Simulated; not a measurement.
Geometry optimisation, DFT PBEsol, scalar-relativistic, plane waves, PAW.

Input:

```yaml
crystal:
  lattice:
    - [-4.152, -4.152, 0.0]
    - [4.152, -4.152, 0.0]
    - [0.0, 0.0, 5.318]
  atoms:
    - { symbol: Si, position: [0.5, 0.5, 0.0] }
    - { symbol: Si, position: [0.0, 0.5, 0.25] }
    - { symbol: O, position: [0.1937, 0.5, 0.0] }
    - { symbol: O, position: [0.0, 0.1937, 0.25] }
    - { symbol: O, position: [0.8063, 0.5, 0.0] }
    - { symbol: O, position: [0.0, 0.8063, 0.25] }
    - { symbol: Si, position: [0.5, 0.5, 0.5] }
    - { symbol: Si, position: [0.0, 0.5, 0.75] }
    - { symbol: O, position: [0.1937, 0.5, 0.5] }
    - { symbol: O, position: [0.0, 0.1937, 0.75] }
    - { symbol: O, position: [0.8063, 0.5, 0.5] }
    - { symbol: O, position: [0.0, 0.8063, 0.75] }
    - { symbol: Si, position: [0.0, 0.0, 0.0] }
    - { symbol: Si, position: [0.5, 0.0, 0.25] }
    - { symbol: O, position: [0.6937, 0.0, 0.0] }
    - { symbol: O, position: [0.5, 0.6937, 0.25] }
    - { symbol: O, position: [0.3063, 0.0, 0.0] }
    - { symbol: O, position: [0.5, 0.3063, 0.25] }
    - { symbol: Si, position: [0.0, 0.0, 0.5] }
    - { symbol: Si, position: [0.5, 0.0, 0.75] }
    - { symbol: O, position: [0.6937, 0.0, 0.5] }
    - { symbol: O, position: [0.5, 0.6937, 0.75] }
    - { symbol: O, position: [0.3063, 0.0, 0.5] }
    - { symbol: O, position: [0.5, 0.3063, 0.75] }
    - { symbol: Ti, position: [0.2257041, 0.3484106, 0.264142] }
basis:
  ecutwfc: 420.0
kpoints:
  mp_grid: { grid: [2, 2, 2] }
hamiltonian:
  xc: pbesol
  pseudopotentials: { kind: paw, paw: { folder: soft_1 } }
scf:
  occupations: { method: fermi_dirac, width: 0.02 }
  lower_state_search: "off"
relax:
  f_tol: 0.03
  max_steps: 60
  adjacent_minimum: "off"
```

Launched with:

```bash
$ dft run input.yaml --threads 1 --pin off --max-ram 3072MiB --backend cpu --events-out ev --progress --plain --runs-dir out
```

Task: Where does it end, and by what steps?

Result: It converged. Limits of this set-up: coarse k mesh, PAW files made for another functional. After 15 steps the energy has fallen by 17.592 eV; O18 moved furthest, 0.56 Å. The start is strongly strained (largest force component 30 eV/Å).

```tsv
step	energy less start (eV)	largest force component (eV/Å)	accepted
0	0.0000	29.749	yes
1	-10.7134	16.418	yes
2	-16.4019	3.257	yes
3	-17.2668	0.910	yes
4	-17.4320	0.393	yes
5	-17.3180	1.249	no
6	-17.5402	0.326	yes
7	-17.5144	1.285	no
8	-17.5733	0.359	yes
9	-17.5765	0.720	yes
10	-17.5869	0.400	yes
11	-17.5778	0.328	no
12	-17.5904	0.113	yes
13	-17.5860	0.149	no
14	-17.5917	0.064	yes
15	-17.5921	0.020	yes
```

```xyz
25
Lattice="-4.1520 -4.1520 0.0000 4.1520 -4.1520 0.0000 0.0000 0.0000 5.3180" Properties=species:S:1:pos:R:3
Si -0.045 -4.225 -0.071
Si 2.395 -1.988 1.391
O 1.169 -3.018 -0.150
O 0.896 -0.471 1.390
O -1.156 -5.560 -0.074
O 3.338 -3.340 1.349
Si 0.039 -4.132 2.735
Si 2.073 -2.122 4.041
O 1.444 -2.993 2.830
O 0.870 -0.783 4.021
O -1.167 -5.415 2.757
O 3.344 -3.404 4.022
Si 0.041 0.068 0.008
Si -2.209 -2.121 1.288
O -3.021 -2.748 -0.076
O 0.800 -4.951 1.310
O -1.184 -1.298 0.051
O -1.203 -3.580 1.012
Si 0.031 0.087 2.717
Si -2.038 -2.065 3.983
O -2.914 -2.796 2.692
O 0.861 -4.989 3.972
O -1.184 -1.296 2.634
O -0.907 -3.391 4.008
Ti 0.237 -2.284 1.427
```

The run took 98 s on 1 thread of Arm Neoverse V2, with other jobs on the host, peak memory 0.47 GiB.
